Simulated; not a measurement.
# HfCo: an energy map of one atom

Aim: for HfCo, map the energy of atom 1 (Hf) over a plane.

Method: DFT PBEsol, scalar-relativistic, plane waves, PAW.

## (1) Starting point

It takes space group Pm-3m (No. 221, cubic). Conventional cell: a = 3.164 Å, b = 3.164 Å, c = 3.164 Å, α = 90.00°, β = 90.00°, γ = 90.00°. Hf (site symmetry m-3m) is surrounded by 8 Co at 2.74 Å. Around Co (site symmetry m-3m) lie 8 Hf at 2.74 Å.

Coordinates:

```xyz
2
Lattice="3.1640 0.0000 0.0000 0.0000 3.1640 0.0000 0.0000 0.0000 3.1640" Properties=species:S:1:pos:R:3 pbc="T T T"
Hf    1.5820    1.5820    1.5820
Co    0.0000    0.0000    0.0000
```

No relaxation comes first: the listed cell is the starting point.

## (2) The reference cell

The reference gives a free energy of -20691.7453 eV, pressure -8.38 GPa, largest force 0.000 eV/Å and gap on the mesh none (metal). It was computed beforehand with the settings of the runs below.

## (3) Setting up an energy map of one atom

Atom 1 (Hf) is moved by p along (1.000, 0.000, 0.000) and q along (0.000, 1.000, 0.000) (Å), all else fixed; its images in the other cells move with it. Points alike by symmetry are run once.

## (4) p = -0.300, q = -0.300

input.yaml

```yaml
crystal:
  lattice:
    - [3.164, 0.0, 0.0]
    - [0.0, 3.164, 0.0]
    - [0.0, 0.0, 3.164]
  atoms:
    - { symbol: Hf, position: [0.4051833123, 0.4051833123, 0.5] }
    - { symbol: Co, position: [0.0, 0.0, 0.0] }
basis:
  ecutwfc: 420
kpoints:
  mp_grid: { grid: [16, 16, 16] }
hamiltonian:
  xc: pbesol
scf:
  occupations: { method: gaussian, width: 0.15 }
output:
  forces: true
  stress: true
  eigenvalues: true
```

Command:

```sh
> dft run input.yaml --threads 1 --pin off --max-ram 2560MiB --backend cpu --events-out ev --progress --plain --runs-dir out
```

Log:

```text
Warning: RAYON_NUM_THREADS=1 ignored (pool sized by the plan → 1); use --threads N
Engine: dft, aarch64-unknown-linux-gnu
Pseudopotentials: kind: paw
Pseudopotential: Hf, paw, valence charge 26, recommended cutoff 420 eV (normal), Hf.paw
Pseudopotential: Co, paw, valence charge 17, recommended cutoff 420 eV (normal), Co.paw
Functional definition: PBEsol
  exchange = pbesol_x
  correlation = pbesol_c
Crystal: 2 atoms, lattice volume = 31.674 Å³
Basis set: ecut = 420 eV, 619 PW (Γ), exchange–correlation on 48×48×48 points (8 copies of the dense FFT grid, shifted against one another)
Bands: 26, of which v1, the nominal top of the filled ones, is band 22 counted from 1 (21 counted from 0)
Symmetry: 4 space group operations
Space group: Amm2 (ITA 38), of the structure as read, at distance tolerance 3.2e-5 Å
k-points: 657 of 4096 (time reversal used)
Non-local potential: Hf, projectors of the file, l = 0: 3, l = 1: 2, l = 2: 2, l = 3: 3
Non-local potential: Co, projectors of the file, l = 0: 3, l = 1: 2, l = 2: 3, l = 3: 1
PAW form: soft (Blöchl's): semilocal exchange-correlation on the pseudo side does not see the compensation charge
PAW frozen core: Hf, regenerated for the run's functional, and the local potential with it (the file was generated under x = pbe(κ = 0.804, μ = 0.2195149727645171), c = pbe(β = 0.06672455060314922))
PAW frozen core: Co, regenerated for the run's functional, and the local potential with it (the file was generated under x = pbe(κ = 0.804, μ = 0.2195149727645171), c = pbe(β = 0.06672455060314922))
PAW one-centre angular grid: Hf, 590 points (default); XC on 64 Gauss nodes
PAW one-centre angular grid: Co, 590 points (default); XC on 64 Gauss nodes
Initial density: superposition of atomic densities (neutral atoms: chi_scale 0, normalization atom), corrected by the library's trained network
Initial wavefunctions: pseudopotential atomic-orbital guess
Functional: x = pbesol(κ = 0.804, μ = 0.12345679012345678), c = pbesol(β = 0.046)
SCF iter   1: F=—  HF=-20691.414306 eV  |F-HF|=—  |Δ(HF+E_count)|=         —  Δρ=2.63e-2  dr2=1.56e-1  ethr=1.77e-3  ⟨swp⟩=4.2  Hψ=58285  notcnv=0
preconditioner: auto → Kerker (q_TF=auto, 2.871 Å⁻¹)  [metal: Δε(μ)=0.002 eV  Ē_g=13.984 eV  σ=0.150 eV  W_gap=0.01  n_scr=18 (ndim 8)  ℏωp=37.9 eV  f_vac=0.000  D(μ)=2.03/eV (n_scr^D=18)]
SCF iter   2: F=—  HF=-20691.405190 eV  |F-HF|=—  |Δ(HF+E_count)|=   9.12e-3  Δρ=1.01e-2  dr2=2.63e-2  ethr=3.64e-4  ⟨swp⟩=1.3  Hψ=22547  notcnv=0
SCF iter   3: F=—  HF=-20691.403644 eV  |F-HF|=—  |Δ(HF+E_count)|=   1.55e-3  Δρ=1.58e-3  dr2=8.46e-4  ethr=6.12e-5  ⟨swp⟩=1.0  Hψ=17080  notcnv=0
SCF iter   4: F=—  HF=-20691.403589 eV  |F-HF|=—  |Δ(HF+E_count)|=   5.56e-5  Δρ=5.30e-4  dr2=1.32e-4  ethr=1.97e-6  ⟨swp⟩=2.1  Hψ=23092  notcnv=0
SCF iter   5: F=—  HF=-20691.403548 eV  |F-HF|=—  |Δ(HF+E_count)|=   4.02e-5  Δρ=2.64e-4  dr2=1.58e-5  ethr=3.07e-7  ⟨swp⟩=2.1  Hψ=28677  notcnv=0
SCF iter   6: F=—  HF=-20691.403541 eV  |F-HF|=—  |Δ(HF+E_count)|=   6.91e-6  Δρ=7.73e-5  dr2=1.62e-6  ethr=3.68e-8  ⟨swp⟩=2.0  Hψ=29230  notcnv=0
SCF iter   7: F=—  HF=-20691.403541 eV  |F-HF|=—  |Δ(HF+E_count)|=   6.92e-9  Δρ=3.65e-5  dr2=3.03e-7  ethr=3.76e-9  ⟨swp⟩=2.1  Hψ=25758  notcnv=0
SCF iter   8: F=-20691.403541 eV  HF=-20691.403541 eV  |F-HF|=6.88e-9  |Δ(HF+E_count)|=   3.89e-8  Δρ=9.37e-6  dr2=8.21e-9  ethr=2.33e-10  ⟨swp⟩=5.6  Hψ=67268  notcnv=0
SCF 1 converged in 8 iterations: F = -20691.403541 eV  dr2 = 8.21e-9
SCF converged after 8 iterations
Free energy (F): -20691.403541 eV
Harris-Foulkes:  -20691.403541 eV  (|F-HF|=6.88e-9)
Internal energy: -20691.382382 eV  (E = F + TS)
E sigma→0 (E₀):  -20691.392962 eV
Entropy (-TS):   -0.021159 eV (-10.580 meV/atom)
Fermi energy:    20.319739 eV
--- Per-component energies (eV) ---
  E_band       = -162.380064
  E_kinetic    = 885.098210
  E_local      = -7841.329214  (includes V_loc(G=0)·N_el)
  E_nonlocal   = -780.334398
  E_hartree    = 3561.666931
  E_xc         = -456.945707
  E_vxc        = -472.347200  (∫ρ·V_xc dr)
  E_paw        = -8294.066244  (= ΣΔE_a)
  E_vpaw       = 923.199731  (= ΣTr[D̂ρ^β])
  E_aug_tail   = 0.000069  (compensation charges beyond the density's cutoff)
  E_ewald      = -7766.911541
  E_core_change = 1.439511  (= ΣΔE_core)
  E_smearing   = -0.021159  (= −TS)
  E_closure    = 0.000000  (closes the sum)
  Σ components = -20691.403541   (vs F -20691.403541, Δ=0.00e0)
--- Forces (eV/Å), atoms counted from 1 ---
  atom   1  Hf     1.32596824     1.32596824     0.00000000
  atom   2  Co    -1.32596398    -1.32596398     0.00000000
  max |Σ_I F_I| component: 4.26e-6 eV/Å
--- Stress (GPa, compression-positive) ---
       -0.833424       4.305512       0.000000
        4.305512      -0.833424       0.000000
        0.000000       0.000000       0.732258
  P = ⅓ Tr σ = -0.3115 GPa (-3.115 kbar)
--- Band table (eV; the first three rows and the last of 657) ---
  k-point 0: bands = ["-74.1007", "-41.4344", "-37.5686", "-37.5657", "-37.4947", "-9.9681", "-9.9496", "-9.9369", "8.6289", "8.6301", "8.6327", "8.6446", "8.6469", "8.6530", "8.6582", "12.3042", "16.4967", "16.8514", "18.7213", "19.1346", "19.1389", "20.8257", "21.5138", "25.2948", "25.3689", "25.8428"]
  k-point 1: bands = ["-74.1007", "-41.4337", "-37.5691", "-37.5655", "-37.4947", "-9.9668", "-9.9556", "-9.9481", "8.6293", "8.6304", "8.6320", "8.6453", "8.6478", "8.6510", "8.6580", "12.3881", "16.5455", "16.8705", "18.7175", "19.1255", "19.1389", "20.7979", "21.5290", "25.1514", "25.3677", "25.5940"]
  k-point 2: bands = ["-74.1006", "-41.4317", "-37.5701", "-37.5652", "-37.4946", "-10.0086", "-9.9630", "-9.9436", "8.6298", "8.6303", "8.6311", "8.6445", "8.6486", "8.6504", "8.6573", "12.6344", "16.6822", "16.9266", "18.7092", "19.0801", "19.1492", "20.7286", "21.5570", "24.7998", "24.9856", "25.4148"]
  k-point 656: bands = ["-74.0989", "-41.3692", "-37.5794", "-37.5773", "-37.5045", "-10.3223", "-10.3018", "-10.2906", "8.6231", "8.6262", "8.6276", "8.6330", "8.6640", "8.6662", "8.6663", "17.8640", "17.9024", "17.9629", "18.3549", "18.6899", "18.6960", "19.6909", "19.7495", "24.8439", "27.0785", "27.1005"]
```

Wall time 61 s (1 thread of Arm Neoverse V1, shared host); peak memory 0.73 GiB.

## (5) Point p = -0.300, q = 0.000

input.yaml: that of step 4 with these lines changed.

```diff
@@ -6,3 +6,3 @@
   atoms:
-    - { symbol: Hf, position: [0.4051833123, 0.4051833123, 0.5] }
+    - { symbol: Hf, position: [0.4051833123, 0.5, 0.5] }
     - { symbol: Co, position: [0.0, 0.0, 0.0] }
```

Command:

```sh
> dft run input.yaml --threads 1 --pin off --max-ram 2560MiB --backend cpu --events-out ev --progress --plain --runs-dir out
```

Log:

```text
Warning: RAYON_NUM_THREADS=1 ignored (pool sized by the plan → 1); use --threads N
[... 7 set-up lines as earlier in the session ...]
Crystal: 2 atoms, lattice volume = 31.674 Å³
Basis set: ecut = 420 eV, 619 PW (Γ), exchange–correlation on 48×48×48 points (8 copies of the dense FFT grid, shifted against one another)
Bands: 26, of which v1, the nominal top of the filled ones, is band 22 counted from 1 (21 counted from 0)
Symmetry: 8 space group operations
Space group: P4mm (ITA 99), of the structure as read, at distance tolerance 3.2e-5 Å
k-points: 405 of 4096 (time reversal used)
[... 10 set-up lines as earlier in the session ...]
SCF iter   1: F=—  HF=-20691.598246 eV  |F-HF|=—  |Δ(HF+E_count)|=         —  Δρ=2.32e-2  dr2=1.19e-1  ethr=1.77e-3  ⟨swp⟩=4.1  Hψ=35726  notcnv=0
preconditioner: auto → Kerker (q_TF=auto, 2.871 Å⁻¹)  [metal: Δε(μ)=0.009 eV  Ē_g=13.945 eV  σ=0.150 eV  W_gap=0.03  n_scr=18 (ndim 8)  ℏωp=37.9 eV  f_vac=0.000  D(μ)=2.19/eV (n_scr^D=26)]
SCF iter   2: F=—  HF=-20691.591296 eV  |F-HF|=—  |Δ(HF+E_count)|=   6.95e-3  Δρ=8.92e-3  dr2=1.93e-2  ethr=2.77e-4  ⟨swp⟩=1.1  Hψ=13817  notcnv=0
SCF iter   3: F=—  HF=-20691.590235 eV  |F-HF|=—  |Δ(HF+E_count)|=   1.06e-3  Δρ=1.45e-3  dr2=6.07e-4  ethr=4.50e-5  ⟨swp⟩=1.0  Hψ=10532  notcnv=0
SCF iter   4: F=—  HF=-20691.590179 eV  |F-HF|=—  |Δ(HF+E_count)|=   5.65e-5  Δρ=5.29e-4  dr2=1.18e-4  ethr=1.41e-6  ⟨swp⟩=2.2  Hψ=15213  notcnv=0
SCF iter   5: F=—  HF=-20691.590151 eV  |F-HF|=—  |Δ(HF+E_count)|=   2.74e-5  Δρ=2.23e-4  dr2=1.20e-5  ethr=2.74e-7  ⟨swp⟩=2.6  Hψ=19492  notcnv=0
SCF iter   6: F=—  HF=-20691.590133 eV  |F-HF|=—  |Δ(HF+E_count)|=   1.85e-5  Δρ=7.19e-5  dr2=7.70e-7  ethr=2.79e-8  ⟨swp⟩=2.1  Hψ=18390  notcnv=0
SCF iter   7: F=—  HF=-20691.590133 eV  |F-HF|=—  |Δ(HF+E_count)|=   6.84e-8  Δρ=3.87e-5  dr2=2.97e-7  ethr=2.33e-10  ⟨swp⟩=6.9  Hψ=54272  notcnv=0
SCF iter   8: F=-20691.590133 eV  HF=-20691.590133 eV  |F-HF|=7.72e-9  |Δ(HF+E_count)|=   2.79e-8  Δρ=7.88e-6  dr2=1.01e-8  ethr=2.33e-10  ⟨swp⟩=3.2  Hψ=47439  notcnv=0
SCF 1 converged in 8 iterations: F = -20691.590133 eV  dr2 = 1.01e-8
SCF converged after 8 iterations
Free energy (F): -20691.590133 eV
Harris-Foulkes:  -20691.590133 eV  (|F-HF|=7.72e-9)
Internal energy: -20691.567459 eV  (E = F + TS)
E sigma→0 (E₀):  -20691.578796 eV
Entropy (-TS):   -0.022673 eV (-11.337 meV/atom)
Fermi energy:    20.373491 eV
--- Per-component energies (eV) ---
  E_band       = -162.451584
  E_kinetic    = 882.892538
  E_local      = -7759.301305  (includes V_loc(G=0)·N_el)
  E_nonlocal   = -781.204719
  E_hartree    = 3520.702266
  E_xc         = -456.446859
  E_vxc        = -471.690285  (∫ρ·V_xc dr)
  E_paw        = -8292.939691  (= ΣΔE_a)
  E_vpaw       = 925.447245  (= ΣTr[D̂ρ^β])
  E_aug_tail   = 0.000040  (compensation charges beyond the density's cutoff)
  E_ewald      = -7806.709240
  E_core_change = 1.439511  (= ΣΔE_core)
  E_smearing   = -0.022673  (= −TS)
  E_closure    = -0.000000  (closes the sum)
  Σ components = -20691.590133   (vs F -20691.590133, Δ=0.00e0)
--- Forces (eV/Å), atoms counted from 1 ---
  atom   1  Hf     1.01412045     0.00000000     0.00000000
  atom   2  Co    -1.01407587    -0.00000000     0.00000000
  max |Σ_I F_I| component: 4.46e-5 eV/Å
--- Stress (GPa, compression-positive) ---
       -5.568677       0.000000       0.000000
        0.000000      -3.803410       0.000000
        0.000000       0.000000      -3.803410
  P = ⅓ Tr σ = -4.3918 GPa (-43.918 kbar)
--- Band table (eV; the first three rows and the last of 405) ---
  k-point 0: bands = ["-74.0575", "-41.4895", "-37.5020", "-37.5020", "-37.4751", "-10.0091", "-9.9790", "-9.9790", "8.5703", "8.5707", "8.5707", "8.5780", "8.5897", "8.5897", "8.6006", "12.2703", "16.5373", "16.8788", "18.9040", "19.1470", "19.1470", "20.9836", "21.6946", "25.4193", "25.4193", "25.7725"]
  k-point 1: bands = ["-74.0574", "-41.4888", "-37.5023", "-37.5020", "-37.4751", "-10.0077", "-9.9975", "-9.9777", "8.5698", "8.5709", "8.5710", "8.5785", "8.5879", "8.5905", "8.6003", "12.3539", "16.5828", "16.9086", "18.8983", "19.1417", "19.1539", "20.9622", "21.6919", "25.2260", "25.3572", "25.4871"]
  k-point 2: bands = ["-74.0574", "-41.4868", "-37.5031", "-37.5018", "-37.4751", "-10.0505", "-10.0033", "-9.9740", "8.5671", "8.5716", "8.5722", "8.5801", "8.5832", "8.5930", "8.5993", "12.5996", "16.7104", "16.9957", "18.8840", "19.1244", "19.1722", "20.8907", "21.6820", "24.7104", "24.7686", "25.4391"]
  k-point 404: bands = ["-74.0557", "-41.4254", "-37.5120", "-37.5120", "-37.4855", "-10.3593", "-10.3316", "-10.3316", "8.5601", "8.5679", "8.5679", "8.5679", "8.6025", "8.6057", "8.6057", "17.8937", "17.8937", "17.9876", "18.4232", "18.6021", "18.6021", "19.7731", "19.8106", "25.0265", "27.0912", "27.1397"]
```

Run time: 44 s. Hardware: 1 thread of Arm Neoverse V1, shared host; peak memory 0.58 GiB.

## (6) At p = -0.300, q = -0.150

input.yaml: that of step 5 with these lines changed.

```diff
@@ -6,3 +6,3 @@
   atoms:
-    - { symbol: Hf, position: [0.4051833123, 0.5, 0.5] }
+    - { symbol: Hf, position: [0.4051833123, 0.4525916561, 0.5] }
     - { symbol: Co, position: [0.0, 0.0, 0.0] }
@@ -20 +20,5 @@
   eigenvalues: true
+  write_density: true
+  write_potential: true
+  elf: true
+  volumetric_format: npy
```

Command:

```sh
> dft run input.yaml --threads 1 --pin off --max-ram 2560MiB --backend cpu --events-out ev --progress --plain --runs-dir out
```

Log:

```text
[... 33 lines left out ...]
SCF 1 converged in 8 iterations: F = -20691.545971 eV  dr2 = 8.82e-9
SCF converged after 8 iterations
Free energy (F): -20691.545971 eV
Harris-Foulkes:  -20691.545971 eV  (|F-HF|=6.78e-9)
Internal energy: -20691.524429 eV  (E = F + TS)
E sigma→0 (E₀):  -20691.535200 eV
Entropy (-TS):   -0.021541 eV (-10.771 meV/atom)
Fermi energy:    20.362177 eV
--- Per-component energies (eV) ---
  E_band       = -162.404947
  E_kinetic    = 883.467487
  E_local      = -7780.253554  (includes V_loc(G=0)·N_el)
  E_nonlocal   = -780.992638
  E_hartree    = 3531.181168
  E_xc         = -456.578882
  E_vxc        = -471.863991  (∫ρ·V_xc dr)
  E_paw        = -8293.225362  (= ΣΔE_a)
  E_vpaw       = 924.874704  (= ΣTr[D̂ρ^β])
  E_aug_tail   = 0.000057  (compensation charges beyond the density's cutoff)
  E_ewald      = -7796.562216
  E_core_change = 1.439511  (= ΣΔE_core)
  E_smearing   = -0.021541  (= −TS)
  E_closure    = 0.000000  (closes the sum)
  Σ components = -20691.545971   (vs F -20691.545971, Δ=0.00e0)
--- Forces (eV/Å), atoms counted from 1 ---
  atom   1  Hf     1.08777708     0.59997810     0.00000000
  atom   2  Co    -1.08773688    -0.59996666     0.00000000
  max |Σ_I F_I| component: 4.02e-5 eV/Å
--- Stress (GPa, compression-positive) ---
       -4.364101       2.036029       0.000000
        2.036023      -2.966505       0.000000
        0.000000       0.000000      -2.722668
  P = ⅓ Tr σ = -3.3511 GPa (-33.511 kbar)
--- Band table (eV; the first three rows and the last of 1170) ---
  k-point 0: bands = ["-74.0670", "-41.4750", "-37.5186", "-37.5180", "-37.4765", "-9.9962", "-9.9734", "-9.9675", "8.5860", "8.5861", "8.5875", "8.5956", "8.6043", "8.6058", "8.6158", "12.2791", "16.5439", "16.8542", "18.8607", "19.1442", "19.1449", "20.9769", "21.6088", "25.3950", "25.4073", "25.7801"]
  k-point 1: bands = ["-74.0670", "-41.4743", "-37.5189", "-37.5179", "-37.4765", "-9.9949", "-9.9861", "-9.9720", "8.5864", "8.5865", "8.5866", "8.5963", "8.6039", "8.6051", "8.6155", "12.3628", "16.5901", "16.8815", "18.8556", "19.1372", "19.1511", "20.9496", "21.6135", "25.2082", "25.3791", "25.5026"]
  k-point 2: bands = ["-74.0670", "-41.4722", "-37.5197", "-37.5178", "-37.4764", "-10.0390", "-9.9906", "-9.9682", "8.5842", "8.5870", "8.5876", "8.5975", "8.5996", "8.6076", "8.6146", "12.6087", "16.7192", "16.9617", "18.8433", "19.1141", "19.1672", "20.8670", "21.6209", "24.7520", "24.8234", "25.4319"]
  k-point 1169: bands = ["-74.0653", "-41.4105", "-37.5298", "-37.5277", "-37.4865", "-10.3475", "-10.3259", "-10.3204", "8.5772", "8.5828", "8.5832", "8.5857", "8.6185", "8.6214", "8.6216", "17.8911", "17.9013", "17.9831", "18.4051", "18.6206", "18.6214", "19.7560", "19.7943", "24.9766", "27.0929", "27.1327"]
```

Run time: 3.2 min. Hardware: 1 thread of Arm Neoverse V1, shared host; peak memory 1.1 GiB.

Density in a lattice plane of the grid's cell (edges 3.16 and 3.16 Å, at 0.000 of the third edge), which holds Co.

Values in e/Å³, 12 rows by 12 columns:
```
30.51 17.21  4.61  0.86  0.36  0.24  0.19  0.22  0.32  0.82  4.60 17.23
 7.08  4.61  1.76  0.56  0.31  0.23  0.20  0.20  0.26  0.49  1.70  4.58
 1.03  0.87  0.58  0.37  0.27  0.22  0.19  0.19  0.21  0.29  0.49  0.82
 0.39  0.38  0.34  0.29  0.24  0.21  0.18  0.17  0.18  0.21  0.26  0.33
 0.25  0.26  0.26  0.25  0.22  0.20  0.17  0.16  0.17  0.18  0.20  0.22
 0.20  0.23  0.24  0.24  0.22  0.19  0.17  0.16  0.16  0.17  0.18  0.19
 0.25  0.26  0.26  0.25  0.22  0.20  0.17  0.16  0.17  0.18  0.20  0.22
 0.39  0.38  0.34  0.29  0.24  0.21  0.18  0.17  0.18  0.21  0.26  0.33
 1.03  0.87  0.58  0.37  0.27  0.22  0.19  0.19  0.21  0.29  0.49  0.82
 7.08  4.61  1.76  0.56  0.31  0.23  0.20  0.20  0.26  0.49  1.70  4.58
30.51 17.21  4.61  0.86  0.36  0.24  0.19  0.22  0.32  0.82  4.60 17.23
56.94 30.49  7.10  1.03  0.39  0.24  0.18  0.23  0.36  1.01  7.11 30.55
```
Columns run along the first of these edges and rows up along the second, over one cell in 12 and 12 even steps from the bottom left corner. Atoms in the plane (fractional): Co at (0.00, 0.00).

ELF in the same plane.

Ten even steps from '0' (0.15) to '9' (0.98):
```
998741000123332100014789
887521000123332100012578
554210001233332100001345
221100112333332210000112
000001123333322211000000
000012233222222221100000
011223332211111222211000
222333322110001122222211
333333221000000112233333
333433211000000112333333
333333221000000112233333
222333322110001122222211
011223332211111222211000
000012233222222221100000
000001123333322211000000
221100112333332210000112
554210001233332100001345
887521000123332100012578
998741000123332100014789
999742000123332000024799
```
Columns run along the first of these edges and rows up along the second, over one cell in 24 and 20 even steps from the bottom left corner. Atoms in the plane (fractional): Co at (0.00, 0.00).

Both are smooth fields of the valence electrons: close to the nuclei they are not physical.

The highest ELF values outside the cores: 0.49 on the Co–Co line, 1.6 Å from Co; 0.47 beside Co, off the lines to its neighbours, 1.5 Å from Co.

(Continued in part 2 of 2.)
